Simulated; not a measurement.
# WC: one candidate of a structure search, part 2 of 3

Aim: relax a trial structure of WC and see where it ends.

DFT PBE, scalar-relativistic, plane waves, PAW. The steps go on from the part before.

## 4. Coarse relaxation, continued

The end of the coarse run is made exact in the group found at a tolerance of 0.06 Å and reduced to its primitive cell.

Input file input.yaml:

```yaml
crystal:
  lattice:
    - [2.7278409098, 0.0, 0.0]
    - [0.0, 2.7278409098, 0.0]
    - [0.0, 0.0, 2.7278409098]
  atoms:
    - { symbol: W, position: [0.0, 0.0, 0.0] }
    - { symbol: C, position: [0.5, 0.5, 0.5] }
basis:
  ecutwfc: 420
kpoints:
  mp_grid: { grid: [6, 6, 6] }
hamiltonian:
  xc: pbe
scf:
  occupations: { method: gaussian, width: 0.1 }
  lower_state_search: "off"
output:
  forces: true
  stress: true
  eigenvalues: true
relax:
  adjacent_minimum: "off"
  f_tol: 0.04
  max_steps: 70
  cell: { stress_tol: 0.4 }
```

Command:

```bash
$ dft run input.yaml --threads 1 --pin off --max-ram 2560MiB --backend cpu --events-out ev --progress --plain --runs-dir out
```

The log of the run:

```text
Warning: RAYON_NUM_THREADS=1 ignored (pool sized by the plan → 1); use --threads N
Engine: dft, x86_64-unknown-linux-gnu
Pseudopotentials: kind: paw
Pseudopotential: W, paw, valence charge 14, recommended cutoff 420 eV (normal), W.paw
Pseudopotential: C, paw, valence charge 4, recommended cutoff 420 eV (normal), C.paw
Functional definition: PBE
  parameter kappa = 0.804
  parameter beta = 0.06672455060314922
  exchange = pbe_x(kappa = kappa, mu = beta*pi^2/3)
  correlation = pbe_c(beta = beta)
Crystal: 2 atoms, lattice volume = 20.298 Å³
Basis set: ecut = 420 eV, 389 PW (Γ), exchange–correlation on 40×40×40 points (8 copies of the dense FFT grid, shifted against one another)
Bands: 13, of which v1, the nominal top of the filled ones, is band 9 counted from 1 (8 counted from 0)
Symmetry: 48 space group operations
Space group: Pm-3m (ITA 221), of the structure as read, at distance tolerance 2.7e-5 Å
k-points: 20 of 216
Non-local potential: W, projectors of the file, l = 0: 3, l = 1: 2, l = 2: 2, l = 3: 1
Non-local potential: C, projectors of the file, l = 0: 2, l = 1: 2, l = 2: 1
PAW form: soft (Blöchl's): semilocal exchange-correlation on the pseudo side does not see the compensation charge
PAW one-centre angular grid: W, 590 points (default); XC on 64 Gauss nodes
PAW one-centre angular grid: C, 110 points (default); XC on 64 Gauss nodes
Initial density: superposition of atomic densities (neutral atoms: chi_scale 0, normalization atom), corrected by the library's trained network
Initial wavefunctions: pseudopotential atomic-orbital guess
Functional: x = pbe(κ = 0.804, μ = 0.2195149727645171), c = pbe(β = 0.06672455060314922)
SCF iter   1: F=—  HF=-10634.292927 eV  |F-HF|=—  |Δ(HF+E_count)|=         —  Δρ=2.05e-2  dr2=1.24e-1  ethr=1.77e-3  ⟨swp⟩=5.0  Hψ=1270  notcnv=0
preconditioner: auto → none  [insulator: Δε(μ)=0.423 eV  Ē_g=9.481 eV  σ=0.100 eV  W_gap=0.63  n_scr=6 (ndim 8)  ℏωp=26.1 eV  f_vac=0.000  D(μ)=1.20/eV (n_scr^D=18)  ε∞_Penn≈8.6]
SCF iter   2: F=—  HF=-10634.270645 eV  |F-HF|=—  |Δ(HF+E_count)|=   2.23e-2  Δρ=8.65e-3  dr2=2.05e-2  ethr=6.86e-4  ⟨swp⟩=1.6  Hψ=433  notcnv=0  defer=1
SCF iter   3: F=—  HF=-10634.266252 eV  |F-HF|=—  |Δ(HF+E_count)|=   4.39e-3  Δρ=7.64e-4  dr2=4.69e-5  ethr=1.14e-4  ⟨swp⟩=2.2  Hψ=326  notcnv=0  defer=1
SCF iter   4: F=—  HF=-10634.266247 eV  |F-HF|=—  |Δ(HF+E_count)|=   5.00e-6  Δρ=5.12e-5  dr2=2.77e-7  ethr=2.61e-7  ⟨swp⟩=2.3  Hψ=363  notcnv=0  defer=1
iter 5 did not close the SCF: its close was put off for the readings that it lacked (scf_convergence_deferred on its scf_iter line)
SCF iter   5: F=-10634.266247 eV  HF=-10634.266247 eV  |F-HF|=1.36e-8  |Δ(HF+E_count)|=   9.81e-8  Δρ=1.45e-5  dr2=8.75e-9  ethr=1.54e-9  ⟨swp⟩=2.1  Hψ=433  notcnv=0  defer=1
SCF iter   6: F=-10634.266247 eV  HF=-10634.266247 eV  |F-HF|=2.86e-10  |Δ(HF+E_count)|=   1.40e-8  Δρ=2.24e-6  dr2=2.58e-10  ethr=4.86e-11  ⟨swp⟩=2.5  Hψ=877  notcnv=0
SCF 1 converged in 6 iterations: F = -10634.266247 eV  dr2 = 2.58e-10
relax step   1: F+E_penalty+E_count = -10634.26624711 eV  Δ(F+E_penalty+E_count) = +0.000e0 eV  max|allowed force component| = 1.828e-29 eV/Å  Δτ_max = 0.0000 Å  P = -1.819 GPa  Ω = 20.298 Å³  (6 SCF iters, dr2 threshold 1.00e-7 eV, accepted)
Crystal: 2 atoms, lattice volume = 20.135 Å³
Initial density: handed on by an earlier stage of this run
Initial wavefunctions: those handed on with the density
iter 1 solved again at ethr=3.47e-6 eV; its pass at ethr=3.10e-3 eV (dr2=6.25e-4 eV) is discarded
SCF iter   1: F=—  HF=-10634.267018 eV  |F-HF|=—  |Δ(HF+E_count)|=         —  Δρ=1.57e-3  dr2=6.23e-4  ethr=3.47e-6  ⟨swp⟩=2.0  Hψ=1463  notcnv=0
preconditioner: auto → none  [insulator: Δε(μ)=0.298 eV  Ē_g=9.482 eV  σ=0.100 eV  W_gap=0.63  n_scr=6 (ndim 8)  ℏωp=26.2 eV  f_vac=0.000  D(μ)=1.20/eV (n_scr^D=18)  ε∞_Penn≈8.6]
SCF iter   2: F=—  HF=-10634.266900 eV  |F-HF|=—  |Δ(HF+E_count)|=   1.17e-4  Δρ=6.16e-4  dr2=1.03e-4  ethr=3.46e-6  ⟨swp⟩=1.1  Hψ=272  notcnv=0
SCF iter   3: F=—  HF=-10634.266879 eV  |F-HF|=—  |Δ(HF+E_count)|=   2.10e-5  Δρ=5.51e-5  dr2=4.02e-7  ethr=5.74e-7  ⟨swp⟩=1.9  Hψ=309  notcnv=0
iter 4 did not close the SCF: its close was put off for the readings that it lacked (scf_convergence_deferred on its scf_iter line)
SCF iter   4: F=-10634.266879 eV  HF=-10634.266879 eV  |F-HF|=1.57e-9  |Δ(HF+E_count)|=   1.16e-8  Δρ=7.46e-6  dr2=3.78e-9  ethr=2.23e-9  ⟨swp⟩=2.2  Hψ=363  notcnv=0
iter 5 did not close the SCF: its close was put off for the readings that it lacked (scf_convergence_deferred on its scf_iter line)
SCF iter   5: F=-10634.266879 eV  HF=-10634.266879 eV  |F-HF|=3.64e-12  |Δ(HF+E_count)|=   3.07e-9  Δρ=1.24e-6  dr2=1.31e-10  ethr=2.10e-11  ⟨swp⟩=2.7  Hψ=435  notcnv=0
SCF iter   6: F=-10634.266879 eV  HF=-10634.266879 eV  |F-HF|=0.00e0  |Δ(HF+E_count)|=  5.28e-11  Δρ=1.20e-7  dr2=3.08e-12  ethr=1.00e-12  ⟨swp⟩=1.0  Hψ=678  notcnv=0
SCF 2 converged in 6 iterations: F = -10634.266879 eV  dr2 = 3.08e-12
relax step   2: F+E_penalty+E_count = -10634.26687928 eV  Δ(F+E_penalty+E_count) = -6.322e-4 eV  max|allowed force component| = 3.616e-31 eV/Å  Δτ_max = 0.0000 Å  P = +1.137 GPa  Ω = 20.135 Å³  energy of the carried Pulay correction = +2.733e-4 eV  (6 SCF iters, dr2 threshold 2.00e-7 eV, accepted)
Crystal: 2 atoms, lattice volume = 20.197 Å³
iter 1 solved again at ethr=5.15e-7 eV; its pass at ethr=3.10e-3 eV (dr2=9.28e-5 eV) is discarded
SCF iter   1: F=—  HF=-10634.267012 eV  |F-HF|=—  |Δ(HF+E_count)|=         —  Δρ=6.07e-4  dr2=9.34e-5  ethr=5.15e-7  ⟨swp⟩=2.0  Hψ=1427  notcnv=0
preconditioner: auto → none  [insulator: Δε(μ)=0.268 eV  Ē_g=9.447 eV  σ=0.100 eV  W_gap=0.63  n_scr=6 (ndim 8)  ℏωp=26.1 eV  f_vac=0.000  D(μ)=1.20/eV (n_scr^D=18)  ε∞_Penn≈8.6]
SCF iter   2: F=—  HF=-10634.266997 eV  |F-HF|=—  |Δ(HF+E_count)|=   1.48e-5  Δρ=2.38e-4  dr2=1.55e-5  ethr=5.15e-7  ⟨swp⟩=1.1  Hψ=271  notcnv=0
iter 3 did not close the SCF: its close was put off for the readings that it lacked (scf_convergence_deferred on its scf_iter line)
SCF iter   3: F=-10634.266994 eV  HF=-10634.266994 eV  |F-HF|=1.98e-8  |Δ(HF+E_count)|=   3.43e-6  Δρ=2.13e-5  dr2=6.10e-8  ethr=8.60e-8  ⟨swp⟩=1.9  Hψ=309  notcnv=0
iter 4 did not close the SCF: its close was put off for the readings that it lacked (scf_convergence_deferred on its scf_iter line)
SCF iter   4: F=-10634.266994 eV  HF=-10634.266994 eV  |F-HF|=2.38e-10  |Δ(HF+E_count)|=  8.11e-10  Δρ=2.90e-6  dr2=5.76e-10  ethr=3.39e-10  ⟨swp⟩=2.1  Hψ=358  notcnv=0
iter 5 did not close the SCF: its close was put off for the readings that it lacked (scf_convergence_deferred on its scf_iter line)
SCF iter   5: F=-10634.266994 eV  HF=-10634.266994 eV  |F-HF|=7.28e-12  |Δ(HF+E_count)|=  4.47e-10  Δρ=4.74e-7  dr2=1.85e-11  ethr=3.20e-12  ⟨swp⟩=2.6  Hψ=428  notcnv=0
SCF iter   6: F=-10634.266994 eV  HF=-10634.266994 eV  |F-HF|=7.28e-12  |Δ(HF+E_count)|=  1.82e-11  Δρ=4.79e-8  dr2=4.99e-13  ethr=1.00e-12  ⟨swp⟩=1.0  Hψ=600  notcnv=0
SCF 3 converged in 6 iterations: F = -10634.266994 eV  dr2 = 4.99e-13
relax step   3: F+E_penalty+E_count = -10634.26699382 eV  Δ(F+E_penalty+E_count) = -1.145e-4 eV  max|allowed force component| = 7.231e-31 eV/Å  Δτ_max = 0.0000 Å  P = -0.009 GPa  Ω = 20.197 Å³  energy of the carried Pulay correction = +1.685e-4 eV  (6 SCF iters, dr2 threshold 2.00e-7 eV, accepted)
Initial wavefunctions: pseudopotential atomic-orbital guess (no wavefunctions were taken with the density)
iter 1 solved again at ethr=3.27e-8 eV; its pass at ethr=3.10e-3 eV (dr2=5.89e-6 eV) is discarded
SCF iter   1: F=—  HF=-10634.266755 eV  |F-HF|=—  |Δ(HF+E_count)|=         —  Δρ=2.73e-5  dr2=2.79e-8  ethr=3.27e-8  ⟨swp⟩=3.1  Hψ=2007  notcnv=0
preconditioner: auto → none  [insulator: Δε(μ)=0.275 eV  Ē_g=9.448 eV  σ=0.100 eV  W_gap=0.63  n_scr=6 (ndim 8)  ℏωp=26.1 eV  f_vac=0.000  D(μ)=1.20/eV (n_scr^D=18)  ε∞_Penn≈8.6]
SCF iter   2: F=—  HF=-10634.266757 eV  |F-HF|=—  |Δ(HF+E_count)|=   2.07e-6  Δρ=1.31e-5  dr2=4.40e-9  ethr=1.55e-10  ⟨swp⟩=2.2  Hψ=417  notcnv=0
iter 3 did not close the SCF: its close was put off for the readings that it lacked (scf_convergence_deferred on its scf_iter line)
SCF iter   3: F=-10634.266757 eV  HF=-10634.266757 eV  |F-HF|=2.11e-10  |Δ(HF+E_count)|=   9.62e-9  Δρ=1.80e-6  dr2=7.55e-11  ethr=2.44e-11  ⟨swp⟩=2.2  Hψ=373  notcnv=0
iter 4 did not close the SCF: its close was put off for the readings that it lacked (scf_convergence_deferred on its scf_iter line)
SCF iter   4: F=-10634.266757 eV  HF=-10634.266757 eV  |F-HF|=1.82e-12  |Δ(HF+E_count)|=  2.24e-10  Δρ=9.87e-8  dr2=7.97e-13  ethr=1.00e-12  ⟨swp⟩=2.0  Hψ=363  notcnv=0
iter 5 did not close the SCF: its close was put off for the readings that it lacked (scf_convergence_deferred on its scf_iter line)
SCF iter   5: F=-10634.266757 eV  HF=-10634.266757 eV  |F-HF|=0.00e0  |Δ(HF+E_count)|=    0.00e0  Δρ=2.30e-8  dr2=3.15e-14  ethr=1.00e-12  ⟨swp⟩=1.0  Hψ=260  notcnv=0
iter 6 did not close the SCF: its close was put off for the readings that it lacked (scf_convergence_deferred on its scf_iter line)
SCF iter   6: F=-10634.266757 eV  HF=-10634.266757 eV  |F-HF|=1.82e-12  |Δ(HF+E_count)|=    0.00e0  Δρ=2.78e-9  dr2=1.24e-15  ethr=1.00e-12  ⟨swp⟩=1.0  Hψ=260  notcnv=0
SCF iter   7: F=-10634.266757 eV  HF=-10634.266757 eV  |F-HF|=1.82e-12  |Δ(HF+E_count)|=  1.82e-12  Δρ=2.81e-10  dr2=7.04e-18  ethr=1.00e-12  ⟨swp⟩=1.0  Hψ=600  notcnv=0
SCF 4 converged in 7 iterations: F = -10634.266757 eV  dr2 = 7.04e-18
relax step   4: F+E_penalty+E_count = -10634.26675734 eV  Δ(F+E_penalty+E_count) = +2.365e-4 eV  max|allowed force component| = 4.273e-31 eV/Å  Δτ_max = 0.0000 Å  P = -0.017 GPa  Ω = 20.197 Å³  stress off target by 1.72e-2 GPa  SCF on the basis re-selected at this cell (its energy is not comparable with the rows above)  (7 SCF iters)
basis re-selected at this cell: Δ(F+E_penalty+E_count) = +2.365e-4 eV, ΔP = -0.008 GPa vs the last step (what re-selecting the basis moved, of the pressure what is left beyond the Pulay correction that the steps carried, after the strain that the cell walked since its last selection, with what the two solves' SCF thresholds leave and, on support functions, any second-order correction that the steps lacked; it is no measure of the basis error at this ecutwfc). This SCF's stress stands 1.72e-2 GPa from its target on what of the cell is left free (relax.cell.stress_tol is 4.00e-1 GPa) and its largest allowed force component is 4.27e-31 eV/Å (relax.f_tol is 4.00e-2 eV/Å): within both
SCF converged after 7 iterations
Free energy (F): -10634.266757 eV
Harris-Foulkes:  -10634.266757 eV  (|F-HF|=1.82e-12)
Internal energy: -10634.260750 eV  (E = F + TS)
E sigma→0 (E₀):  -10634.263753 eV
Entropy (-TS):   -0.006008 eV (-3.004 meV/atom)
Fermi energy:    22.502887 eV
--- Per-component energies (eV) ---
  E_band       = -41.955247
  E_kinetic    = 540.577194
  E_local      = -615.112350  (includes V_loc(G=0)·N_el)
  E_nonlocal   = 26.851461
  E_hartree    = 218.220647
  E_xc         = -315.904670
  E_vxc        = -299.675970  (∫ρ·V_xc dr)
  E_paw        = -8661.190033  (= ΣΔE_a)
  E_vpaw       = -131.036826  (= ΣTr[D̂ρ^β])
  E_aug_tail   = -0.000051  (compensation charges beyond the density's cutoff)
  E_ewald      = -1827.702949
  E_smearing   = -0.006008  (= −TS)
  E_closure    = 0.000000  (closes the sum)
  Σ components = -10634.266757   (vs F -10634.266757, Δ=0.00e0)
--- Forces (eV/Å), atoms counted from 1 ---
  atom   1  W     -0.00000000     0.00000000    -0.00000000
  atom   2  C      0.00000000    -0.00000000    -0.00000000
  max |Σ_I F_I| component: 7.23e-31 eV/Å
--- Stress (GPa, compression-positive) ---
       -0.017183       0.000000       0.000000
        0.000000      -0.017183       0.000000
        0.000000       0.000000      -0.017183
  P = ⅓ Tr σ = -0.0172 GPa (-0.172 kbar)
--- Band table (eV; the first three rows and the last of 20) ---
  k-point 0: bands = ["-52.6510", "-16.4822", "-16.4822", "-16.4822", "6.7855", "16.9594", "16.9594", "22.2501", "22.2501", "22.2501", "25.0065", "25.0065", "25.0065"]
  k-point 1: bands = ["-52.6345", "-16.7487", "-16.4581", "-16.4581", "7.4454", "16.8375", "17.2063", "20.9307", "20.9307", "21.8668", "25.1289", "26.3465", "26.3465"]
  k-point 2: bands = ["-52.6012", "-17.2543", "-16.4095", "-16.4095", "9.1572", "14.8183", "17.7593", "19.3614", "19.3614", "24.1036", "25.3850", "28.1963", "28.1963"]
  k-point 19: bands = ["-52.4564", "-17.1990", "-17.1990", "-17.1990", "13.8434", "13.8434", "13.8434", "14.0523", "27.9628", "27.9628", "29.8466", "29.8466", "29.8466"]
--- Relaxed structure (3 steps of the walk, 3 accepted, 1 SCFs on fresh bases) ---
  F+E_penalty+E_count = -10634.26675734 eV   max|allowed force component| = 4.273e-31 eV/Å   (the final SCF, on the basis selected at the relaxed cell)
  cell:  # Å, volume = 20.1973 Å³
    - [2.7233142548981615, 2.0864241064195054e-34, -1.6049416203226964e-34]
    - [8.024708101613482e-35, 2.7233142548981615, 6.419766481290786e-35]
    - [-1.2839532962581572e-34, 6.419766481290786e-35, 2.7233142548981615]
  atoms:
    - { symbol: W, position: [-1.0367691978462588e-47, -5.515837685617049e-37, -5.515837685560613e-37] }
    - { symbol: C, position: [0.5, 0.5, 0.5] }
```

Wall time 1.8 s (1 thread of Intel Xeon Platinum 8488C (Sapphire Rapids), shared host); peak memory 0.34 GiB.

The steps of the relaxation:

| step | E - E(step 1) (eV/cell) | largest force component (eV/Å) | pressure (GPa) | volume (Å³) |
| --- | --- | --- | --- | --- |
| 1 | 0.0000 | 0.0000 | -1.82 | 20.30 |
| 2 | -0.0006 | 0.0000 | 1.14 | 20.13 |
| 3 | -0.0007 | 0.0000 | -0.01 | 20.20 |
| 4 | -0.0005 | 0.0000 | -0.02 | 20.20 |

Step 1 is the start. Step 4 repeats the geometry before it on a plane-wave basis chosen anew for that cell, so its energy need not be comparable with the rows above.

|  | before | after | change |
| --- | --- | --- | --- |
| a (Å) | 2.728 | 2.723 | -0.2 % |
| b (Å) | 2.728 | 2.723 | -0.2 % |
| c (Å) | 2.728 | 2.723 | -0.2 % |
| volume (Å³/atom) | 10.15 | 10.10 | -0.5 % |
| shortest distance (Å) | 2.362 | 2.358 | -0.2 % |
| space group (0.01 Å) | Pm-3m | Pm-3m | same |

Forces and stress were held to the start's 48 operations: a distortion of lower symmetry was not tested.

[end of part 2 of 3]
